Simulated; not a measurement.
# SbH₂+ (singlet): PBE-QIDH, RKS PBE0, RPA-PBE over a scan of the angle H2–Sb1–H3, def2-SVP

Aim: run SbH₂+ (singlet) with these functionals over a scan of the angle H2–Sb1–H3, and hold them against the top wave-function level at the same points.

Program: an electronic-structure code, Gaussian basis. Level of theory: def2-SVP, all electrons in the functionals, frozen cores in the correlation of double hybrids and RPA. These are calculated values, not measurements.

The runs, in order: PBE-QIDH, RKS PBE0, RPA-PBE, at 69.1°; 87.3°; 90.2°; 106.9°; 118.1°; 139.4°; 156.9°; 180.0° (not every functional at every point).

12 further runs of the same task are left out: 10 that didn't finish, 2 set aside as unsound or not needed.

## (1) The system

The geometry derives from a PBE0/def2-TZVP stationary point (not a proven minimum). One angle is set to the value named; bond lengths are kept. No spin-orbit coupling is included. Elements past krypton take def2 core potentials.

3 atoms, charge 1, spin multiplicity 1.

Atoms are counted from 1 here; the program's logs count them from 0.

Bond lengths: Sb1–H2 1.709 Å, Sb1–H3 1.709 Å. Angles: H2–Sb1–H3 90.2°.

No dispersion term is added.

The geometry shown and the zero of energy belong to the point 90.2°. The yardstick, FCI, and other wave-function levels (R restricted, U unrestricted, valence and pair active spaces) come from earlier runs.

## (2) PBE-QIDH, 69.1°

Contents of in.yaml:

```yaml
crystal:
  periodic: [false, false, false]
  atoms:
    - {symbol: Sb, position_ang: [0.000000, -0.022918, 0.000000]}
    - {symbol: H, position_ang: [0.000000, 1.384271, -0.968958]}
    - {symbol: H, position_ang: [0.000000, 1.384284, 0.968938]}
basis:
  gaussian: {orbitals: def2-SVP}
total_charge: 1
hamiltonian: {xc: {name: PBE-QIDH}}
correlation: {electrons: outside_noble_gas}
```

Command:

```bash
dft run in.yaml --threads 1 --pin off --events-out ev --progress --plain --max-ram 2393MiB
```

Output:

```text
Functional definition: PBE-QIDH
  name "PBE-QIDH"
  cite "Brémond, Sancho-García, Pérez-Jiménez & Adamo, J. Chem. Phys. 141, 031101 (2014) doi:10.1063/1.4890314"
  cite "Perdew, Burke & Ernzerhof, Phys. Rev. Lett. 77, 3865 (1996) doi:10.1103/PhysRevLett.77.3865"
  parameter a = 3^(-1/3)
  parameter c = 1/3
  exchange = (1 - a)*pbe_x + a*exact_x
  correlation = (1 - c)*pbe_c + c*(mp2_os + mp2_ss)
436 factors; integrals over basis functions are off by at most 7.5e-4 eV
mean field evaluation 1: about -6550.9973 eV, gradient 8.4e0 eV
mean field evaluation 2: about -6551.0004 eV, gradient 8.4e0 eV
mean field evaluation 4: about -6551.2805 eV, gradient 5.0e-1 eV
mean field evaluation 8: about -6551.2814 eV, gradient 2.8e-3 eV
mean field -6551.28137287 eV, -240.7551498351 hartree, gradient 3.4e-6 eV, S^2 0.000000; 0 other end points of the search recorded, 0 dependent functions left out
9 core orbitals not correlated: weight in the atoms' cores, before any rotation towards them, 0.999 or more for the frozen orbitals, at most 0.000 for the correlated occupied ones
reference -6551.28138074 eV, -240.7551501242 hartree; 3, 3 occupied and 24, 24 virtual orbitals, 436 factors
second order -2.56725797 eV of doubles, -0.00000000 eV of singles
Total energy: -6552.13713340 eV, -240.7865984543 hartree
```

Run time: 3 s. Hardware: 1 thread of Intel Xeon at 2.50GHz, shared host.

## (3) PBE-QIDH, 87.3°

Contents of in.yaml:

```yaml
crystal:
  periodic: [false, false, false]
  atoms:
    - {symbol: Sb, position_ang: [0.000000, -0.020134, 0.000000]}
    - {symbol: H, position_ang: [0.000000, 1.216100, -1.179315]}
    - {symbol: H, position_ang: [0.000000, 1.216107, 1.179309]}
basis:
  gaussian: {orbitals: def2-SVP}
total_charge: 1
magnetization: {spin_polarized: true, initial_magnetization: 0}
hamiltonian: {xc: {name: PBE-QIDH}}
correlation: {electrons: outside_noble_gas}
```

Launched as before.

Output (excerpt; [...] marks lines left out):

```text
Functional definition: PBE-QIDH
  name "PBE-QIDH"
  cite "Brémond, Sancho-García, Pérez-Jiménez & Adamo, J. Chem. Phys. 141, 031101 (2014) doi:10.1063/1.4890314"
  cite "Perdew, Burke & Ernzerhof, Phys. Rev. Lett. 77, 3865 (1996) doi:10.1103/PhysRevLett.77.3865"
[...]
436 factors; integrals over basis functions are off by at most 5.5e-4 eV
[...]
mean field -6551.62047464 eV, -240.7676115953 hartree, gradient 1.8e-6 eV, S^2 0.000000; 2 other end points of the search recorded, 0 dependent functions left out
9 core orbitals not correlated: weight in the atoms' cores, before any rotation towards them, 0.999 or more for the frozen orbitals, at most 0.000 for the correlated occupied ones
reference -6551.62048233 eV, -240.7676118779 hartree; 3, 3 occupied and 24, 24 virtual orbitals, 436 factors
second order -2.48222994 eV of doubles, -0.00000000 eV of singles
Total energy: -6552.44789232 eV, -240.7980186339 hartree
```

It took 9.6 s on 1 thread of Intel Xeon at 2.50GHz, shared host.

From the report: ⟨S²⟩ of the determinant 0.000 (pure singlet: 0.00).

## (4) PBE-QIDH, 90.2°

Contents of in.yaml:

```yaml
crystal:
  periodic: [false, false, false]
  atoms:
    - {symbol: Sb, position_ang: [0.000000, -0.019641, 0.000000]}
    - {symbol: H, position_ang: [0.000000, 1.186306, -1.210269]}
    - {symbol: H, position_ang: [0.000000, 1.186365, 1.210211]}
basis:
  gaussian: {orbitals: def2-SVP}
total_charge: 1
magnetization: {spin_polarized: true, initial_magnetization: 0}
hamiltonian: {xc: {name: PBE-QIDH}}
correlation: {electrons: outside_noble_gas}
```

The command is unchanged.

Output (excerpt; [...] marks lines left out):

```text
Functional definition: PBE-QIDH
  name "PBE-QIDH"
  cite "Brémond, Sancho-García, Pérez-Jiménez & Adamo, J. Chem. Phys. 141, 031101 (2014) doi:10.1063/1.4890314"
  cite "Perdew, Burke & Ernzerhof, Phys. Rev. Lett. 77, 3865 (1996) doi:10.1103/PhysRevLett.77.3865"
[...]
436 factors; integrals over basis functions are off by at most 5.5e-4 eV
[...]
mean field -6551.63054099 eV, -240.7679815266 hartree, gradient 1.8e-6 eV, S^2 0.000000; 2 other end points of the search recorded, 0 dependent functions left out
9 core orbitals not correlated: weight in the atoms' cores, before any rotation towards them, 0.999 or more for the frozen orbitals, at most 0.000 for the correlated occupied ones
reference -6551.63054872 eV, -240.7679818107 hartree; 3, 3 occupied and 24, 24 virtual orbitals, 436 factors
second order -2.47553189 eV of doubles, -0.00000000 eV of singles
Total energy: -6552.45572602 eV, -240.7983065170 hartree
```

Wall time 6.5 s (1 thread of Intel Xeon at 2.50GHz, shared host).

From the report: ⟨S²⟩ of the determinant 0.000 (pure singlet: 0.00).

## (5) PBE-QIDH, 106.9°

Contents of in.yaml:

```yaml
crystal:
  periodic: [false, false, false]
  atoms:
    - {symbol: Sb, position_ang: [0.000000, -0.016571, 0.000000]}
    - {symbol: H, position_ang: [0.000000, 1.000886, -1.372531]}
    - {symbol: H, position_ang: [0.000000, 1.000909, 1.372514]}
basis:
  gaussian: {orbitals: def2-SVP}
total_charge: 1
magnetization: {spin_polarized: true, initial_magnetization: 0}
hamiltonian: {xc: {name: PBE-QIDH}}
correlation: {electrons: outside_noble_gas}
```

The command is unchanged.

Output (excerpt; [...] marks lines left out):

```text
Functional definition: PBE-QIDH
  name "PBE-QIDH"
  cite "Brémond, Sancho-García, Pérez-Jiménez & Adamo, J. Chem. Phys. 141, 031101 (2014) doi:10.1063/1.4890314"
  cite "Perdew, Burke & Ernzerhof, Phys. Rev. Lett. 77, 3865 (1996) doi:10.1103/PhysRevLett.77.3865"
[...]
436 factors; integrals over basis functions are off by at most 5.7e-4 eV
[...]
mean field -6551.47572885 eV, -240.7622922854 hartree, gradient 2.4e-6 eV, S^2 0.118750; 4 other end points of the search recorded, 0 dependent functions left out
9 core orbitals not correlated: weight in the atoms' cores, before any rotation towards them, 0.999 or more for the frozen orbitals, at most 0.000 for the correlated occupied ones
reference -6551.47573706 eV, -240.7622925873 hartree; 3, 3 occupied and 24, 24 virtual orbitals, 436 factors
second order -2.38983392 eV of doubles, -0.00000000 eV of singles
Total energy: -6552.27234837 eV, -240.7915675129 hartree
```

Wall time 14 s (1 thread of Intel Xeon at 2.50GHz, shared host).

From the report: ⟨S²⟩ of the determinant 0.119 (pure singlet: 0.00).

From 90.2°: +0.183 eV.

## (6) PBE-QIDH, 118.1°

Contents of in.yaml:

```yaml
crystal:
  periodic: [false, false, false]
  atoms:
    - {symbol: Sb, position_ang: [0.000000, -0.014311, 0.000000]}
    - {symbol: H, position_ang: [0.000000, 0.864355, -1.465267]}
    - {symbol: H, position_ang: [0.000000, 0.864379, 1.465253]}
basis:
  gaussian: {orbitals: def2-SVP}
total_charge: 1
magnetization: {spin_polarized: true, initial_magnetization: 0}
hamiltonian: {xc: {name: PBE-QIDH}}
correlation: {electrons: outside_noble_gas}
```

Launched as before.

Output (excerpt; [...] marks lines left out):

```text
Functional definition: PBE-QIDH
  name "PBE-QIDH"
  cite "Brémond, Sancho-García, Pérez-Jiménez & Adamo, J. Chem. Phys. 141, 031101 (2014) doi:10.1063/1.4890314"
  cite "Perdew, Burke & Ernzerhof, Phys. Rev. Lett. 77, 3865 (1996) doi:10.1103/PhysRevLett.77.3865"
[...]
436 factors; integrals over basis functions are off by at most 5.7e-4 eV
[...]
mean field -6551.21683806 eV, -240.7527782246 hartree, gradient 3.2e-6 eV, S^2 0.334908; 4 other end points of the search recorded, 0 dependent functions left out
9 core orbitals not correlated: weight in the atoms' cores, before any rotation towards them, 0.999 or more for the frozen orbitals, at most 0.000 for the correlated occupied ones
reference -6551.21684625 eV, -240.7527785253 hartree; 3, 3 occupied and 24, 24 virtual orbitals, 436 factors
second order -2.28808006 eV of doubles, -0.00000000 eV of singles
Total energy: -6551.97953960 eV, -240.7808069890 hartree
```

It took 9 s on 1 thread of Intel Xeon at 2.50GHz, shared host.

From the report: ⟨S²⟩ of the determinant 0.335 (pure singlet: 0.00).

From 90.2°: +0.476 eV.

## (7) PBE-QIDH, 139.4°

Contents of in.yaml:

```yaml
crystal:
  periodic: [false, false, false]
  atoms:
    - {symbol: Sb, position_ang: [0.000000, -0.009654, 0.000000]}
    - {symbol: H, position_ang: [0.000000, 0.583082, -1.602412]}
    - {symbol: H, position_ang: [0.000000, 0.583107, 1.602403]}
basis:
  gaussian: {orbitals: def2-SVP}
total_charge: 1
magnetization: {spin_polarized: true, initial_magnetization: 0}
hamiltonian: {xc: {name: PBE-QIDH}}
correlation: {electrons: outside_noble_gas}
```

The command is unchanged.

Output (excerpt; [...] marks lines left out):

```text
Functional definition: PBE-QIDH
  name "PBE-QIDH"
  cite "Brémond, Sancho-García, Pérez-Jiménez & Adamo, J. Chem. Phys. 141, 031101 (2014) doi:10.1063/1.4890314"
  cite "Perdew, Burke & Ernzerhof, Phys. Rev. Lett. 77, 3865 (1996) doi:10.1103/PhysRevLett.77.3865"
[...]
436 factors; integrals over basis functions are off by at most 5.4e-4 eV
[...]
mean field -6550.49712579 eV, -240.7263292865 hartree, gradient 2.3e-6 eV, S^2 0.710280; 5 other end points of the search recorded, 0 dependent functions left out
9 core orbitals not correlated: weight in the atoms' cores, before any rotation towards them, 1.000 or more for the frozen orbitals, at most 0.000 for the correlated occupied ones
reference -6550.49713392 eV, -240.7263295851 hartree; 3, 3 occupied and 24, 24 virtual orbitals, 436 factors
second order -2.20497837 eV of doubles, -0.00000000 eV of singles
Total energy: -6551.23212671 eV, -240.7533400720 hartree
```

Run time: 9.6 s. Hardware: 1 thread of Intel Xeon at 2.50GHz, shared host.

From the report: ⟨S²⟩ of the determinant 0.710 (pure singlet: 0.00). The determinant is far from a pure spin state, so its energy mixes those of several spin states (harmless only where they are near-degenerate, as at dissociation).

From 90.2°: +1.224 eV.

## (8) PBE-QIDH, 156.9°

Contents of in.yaml:

```yaml
crystal:
  periodic: [false, false, false]
  atoms:
    - {symbol: Sb, position_ang: [0.000000, -0.005571, 0.000000]}
    - {symbol: H, position_ang: [0.000000, 0.336502, -1.673931]}
    - {symbol: H, position_ang: [0.000000, 0.336528, 1.673926]}
basis:
  gaussian: {orbitals: def2-SVP}
total_charge: 1
magnetization: {spin_polarized: true, initial_magnetization: 0}
hamiltonian: {xc: {name: PBE-QIDH}}
correlation: {electrons: outside_noble_gas}
```

Launched as before.

Output (excerpt; [...] marks lines left out):

```text
Functional definition: PBE-QIDH
  name "PBE-QIDH"
  cite "Brémond, Sancho-García, Pérez-Jiménez & Adamo, J. Chem. Phys. 141, 031101 (2014) doi:10.1063/1.4890314"
  cite "Perdew, Burke & Ernzerhof, Phys. Rev. Lett. 77, 3865 (1996) doi:10.1103/PhysRevLett.77.3865"
[...]
436 factors; integrals over basis functions are off by at most 4.7e-4 eV
[...]
mean field -6549.79753943 eV, -240.7006199618 hartree, gradient 2.1e-6 eV, S^2 0.928409; 8 other end points of the search recorded, 0 dependent functions left out
9 core orbitals not correlated: weight in the atoms' cores, before any rotation towards them, 0.999 or more for the frozen orbitals, at most 0.001 for the correlated occupied ones
reference -6549.79754733 eV, -240.7006202521 hartree; 3, 3 occupied and 24, 24 virtual orbitals, 436 factors
second order -2.22742873 eV of doubles, -0.00000000 eV of singles
Total energy: -6550.54002357 eV, -240.7279057508 hartree
```

It took 13 s on 1 thread of Intel Xeon at 2.50GHz, shared host.

From the report: ⟨S²⟩ of the determinant 0.928 (pure singlet: 0.00). The determinant is far from a pure spin state, so its energy mixes those of several spin states (harmless only where they are near-degenerate, as at dissociation).

From 90.2°: +1.916 eV.

## (9) PBE-QIDH, 180.0°

Contents of in.yaml:

```yaml
crystal:
  periodic: [false, false, false]
  atoms:
    - {symbol: Sb, position_ang: [0.000000, 0.000000, 0.000000]}
    - {symbol: H, position_ang: [0.000000, 0.000000, 1.708526]}
    - {symbol: H, position_ang: [0.000000, 0.000000, -1.708526]}
basis:
  gaussian: {orbitals: def2-SVP}
total_charge: 1
magnetization: {spin_polarized: true, initial_magnetization: 0}
hamiltonian: {xc: {name: PBE-QIDH}}
correlation: {electrons: outside_noble_gas}
```

Launched as before.

Output (excerpt; [...] marks lines left out):

```text
Functional definition: PBE-QIDH
  name "PBE-QIDH"
  cite "Brémond, Sancho-García, Pérez-Jiménez & Adamo, J. Chem. Phys. 141, 031101 (2014) doi:10.1063/1.4890314"
  cite "Perdew, Burke & Ernzerhof, Phys. Rev. Lett. 77, 3865 (1996) doi:10.1103/PhysRevLett.77.3865"
[...]
436 factors; integrals over basis functions are off by at most 5.3e-4 eV
[...]
mean field -6549.12592302 eV, -240.6759385141 hartree, gradient 1.2e-6 eV, S^2 1.008416; 6 other end points of the search recorded, 0 dependent functions left out
9 core orbitals not correlated: weight in the atoms' cores, before any rotation towards them, 0.999 or more for the frozen orbitals, at most 0.001 for the correlated occupied ones
reference -6549.12593110 eV, -240.6759388109 hartree; 3, 3 occupied and 24, 24 virtual orbitals, 436 factors
second order -2.33426174 eV of doubles, -0.00000000 eV of singles
Total energy: -6549.90401835 eV, -240.7045329898 hartree
```

It took 12 s on 1 thread of Intel Xeon at 2.50GHz, shared host.

From the report: ⟨S²⟩ of the determinant 1.008 (pure singlet: 0.00). The determinant is far from a pure spin state, so its energy mixes those of several spin states (harmless only where they are near-degenerate, as at dissociation).

From 90.2°: +2.552 eV.

## (10) RKS PBE0, 87.3°

Contents of in.yaml:

```yaml
crystal:
  periodic: [false, false, false]
  atoms:
    - {symbol: Sb, position_ang: [0.000000, -0.020134, 0.000000]}
    - {symbol: H, position_ang: [0.000000, 1.216100, -1.179315]}
    - {symbol: H, position_ang: [0.000000, 1.216107, 1.179309]}
basis:
  gaussian: {orbitals: def2-SVP}
total_charge: 1
hamiltonian: {xc: {name: PBE0}}
```

Launched as before.

Output:

```text
Functional definition: PBE0
  name "PBE0"
  cite "Adamo & Barone, J. Chem. Phys. 110, 6158 (1999) doi:10.1063/1.478522"
  cite "Perdew, Burke & Ernzerhof, Phys. Rev. Lett. 77, 3865 (1996) doi:10.1103/PhysRevLett.77.3865"
  parent pbe
  parameter a = 0.25
  parameter kappa = 0.804
  parameter beta = 0.06672455060314922
  exchange = (1 - a)*pbe_x(kappa = kappa, mu = beta*pi^2/3) + a*exact_x
  correlation = pbe_c(beta = beta)
436 factors; integrals over basis functions are off by at most 5.5e-4 eV
mean field evaluation 1: about -6559.9885 eV, gradient 1.0e1 eV
mean field evaluation 2: about -6560.2735 eV, gradient 5.5e0 eV
mean field evaluation 4: about -6560.4097 eV, gradient 1.9e-1 eV
mean field evaluation 8: about -6560.4055 eV, gradient 1.8e-3 eV
mean field -6560.40552531 eV, -241.0904562525 hartree, gradient 8.5e-5 eV, S^2 0.000000; 0 other end points of the search recorded, 0 dependent functions left out
reference -6560.40554415 eV, -241.0904569448 hartree; 12, 12 occupied and 24, 24 virtual orbitals, 436 factors
Total energy: -6560.40554415 eV, -241.0904569448 hartree
```

It took 2.5 s on 1 thread of Intel Xeon at 2.50GHz, shared host.

## (11) RKS PBE0, 90.2°

Contents of in.yaml:

```yaml
crystal:
  periodic: [false, false, false]
  atoms:
    - {symbol: Sb, position_ang: [0.000000, -0.019641, 0.000000]}
    - {symbol: H, position_ang: [0.000000, 1.186306, -1.210269]}
    - {symbol: H, position_ang: [0.000000, 1.186365, 1.210211]}
basis:
  gaussian: {orbitals: def2-SVP}
total_charge: 1
hamiltonian: {xc: {name: PBE0}}
```

Same command.

Output:

```text
Functional definition: PBE0
  name "PBE0"
  cite "Adamo & Barone, J. Chem. Phys. 110, 6158 (1999) doi:10.1063/1.478522"
  cite "Perdew, Burke & Ernzerhof, Phys. Rev. Lett. 77, 3865 (1996) doi:10.1103/PhysRevLett.77.3865"
  parent pbe
  parameter a = 0.25
  parameter kappa = 0.804
  parameter beta = 0.06672455060314922
  exchange = (1 - a)*pbe_x(kappa = kappa, mu = beta*pi^2/3) + a*exact_x
  correlation = pbe_c(beta = beta)
436 factors; integrals over basis functions are off by at most 5.5e-4 eV
mean field evaluation 1: about -6560.0242 eV, gradient 9.9e0 eV
mean field evaluation 2: about -6560.3016 eV, gradient 5.0e0 eV
mean field evaluation 4: about -6560.4147 eV, gradient 1.9e-1 eV
mean field evaluation 8: about -6560.4105 eV, gradient 2.0e-3 eV
mean field -6560.41048568 eV, -241.0906385428 hartree, gradient 8.6e-5 eV, S^2 0.000000; 0 other end points of the search recorded, 0 dependent functions left out
reference -6560.41050462 eV, -241.0906392387 hartree; 12, 12 occupied and 24, 24 virtual orbitals, 436 factors
Total energy: -6560.41050462 eV, -241.0906392387 hartree
```

Run time: 1.9 s. Hardware: 1 thread of Intel Xeon at 2.50GHz, shared host.

## (12) RKS PBE0, 106.9°

Contents of in.yaml:

```yaml
crystal:
  periodic: [false, false, false]
  atoms:
    - {symbol: Sb, position_ang: [0.000000, -0.016571, 0.000000]}
    - {symbol: H, position_ang: [0.000000, 1.000886, -1.372531]}
    - {symbol: H, position_ang: [0.000000, 1.000909, 1.372514]}
basis:
  gaussian: {orbitals: def2-SVP}
total_charge: 1
hamiltonian: {xc: {name: PBE0}}
```

Launched as before.

Output:

```text
Functional definition: PBE0
  name "PBE0"
  cite "Adamo & Barone, J. Chem. Phys. 110, 6158 (1999) doi:10.1063/1.478522"
  cite "Perdew, Burke & Ernzerhof, Phys. Rev. Lett. 77, 3865 (1996) doi:10.1103/PhysRevLett.77.3865"
  parent pbe
  parameter a = 0.25
  parameter kappa = 0.804
  parameter beta = 0.06672455060314922
  exchange = (1 - a)*pbe_x(kappa = kappa, mu = beta*pi^2/3) + a*exact_x
  correlation = pbe_c(beta = beta)
436 factors; integrals over basis functions are off by at most 5.7e-4 eV
mean field evaluation 1: about -6559.9728 eV, gradient 8.5e0 eV
mean field evaluation 2: about -6560.2037 eV, gradient 3.2e0 eV
mean field evaluation 4: about -6560.2430 eV, gradient 5.9e-1 eV
mean field evaluation 8: about -6560.2404 eV, gradient 1.9e-3 eV
mean field -6560.24036922 eV, -241.0843868781 hartree, gradient 1.7e-5 eV, S^2 0.000000; 0 other end points of the search recorded, 0 dependent functions left out
reference -6560.24038893 eV, -241.0843876024 hartree; 12, 12 occupied and 24, 24 virtual orbitals, 436 factors
Total energy: -6560.24038893 eV, -241.0843876024 hartree
```

Wall time 2.5 s (1 thread of Intel Xeon at 2.50GHz, shared host).

From 90.2°: +0.170 eV.

## (13) RKS PBE0, 118.1°

Contents of in.yaml:

```yaml
crystal:
  periodic: [false, false, false]
  atoms:
    - {symbol: Sb, position_ang: [0.000000, -0.014311, 0.000000]}
    - {symbol: H, position_ang: [0.000000, 0.864355, -1.465267]}
    - {symbol: H, position_ang: [0.000000, 0.864379, 1.465253]}
basis:
  gaussian: {orbitals: def2-SVP}
total_charge: 1
hamiltonian: {xc: {name: PBE0}}
```

The command is unchanged.

Output:

```text
Functional definition: PBE0
  name "PBE0"
  cite "Adamo & Barone, J. Chem. Phys. 110, 6158 (1999) doi:10.1063/1.478522"
  cite "Perdew, Burke & Ernzerhof, Phys. Rev. Lett. 77, 3865 (1996) doi:10.1103/PhysRevLett.77.3865"
  parent pbe
  parameter a = 0.25
  parameter kappa = 0.804
  parameter beta = 0.06672455060314922
  exchange = (1 - a)*pbe_x(kappa = kappa, mu = beta*pi^2/3) + a*exact_x
  correlation = pbe_c(beta = beta)
436 factors; integrals over basis functions are off by at most 5.7e-4 eV
mean field evaluation 1: about -6559.7133 eV, gradient 8.1e0 eV
mean field evaluation 2: about -6559.9288 eV, gradient 2.6e0 eV
mean field evaluation 4: about -6559.9513 eV, gradient 4.1e-1 eV
mean field evaluation 8: about -6559.9478 eV, gradient 2.4e-3 eV
mean field -6559.94777962 eV, -241.0736344086 hartree, gradient 1.7e-5 eV, S^2 0.000000; 0 other end points of the search recorded, 0 dependent functions left out
reference -6559.94779894 eV, -241.0736351188 hartree; 12, 12 occupied and 24, 24 virtual orbitals, 436 factors
Total energy: -6559.94779894 eV, -241.0736351188 hartree
```

It took 2.5 s on 1 thread of Intel Xeon at 2.50GHz, shared host.

From 90.2°: +0.463 eV.

(Part 1 of 2 ends here.)
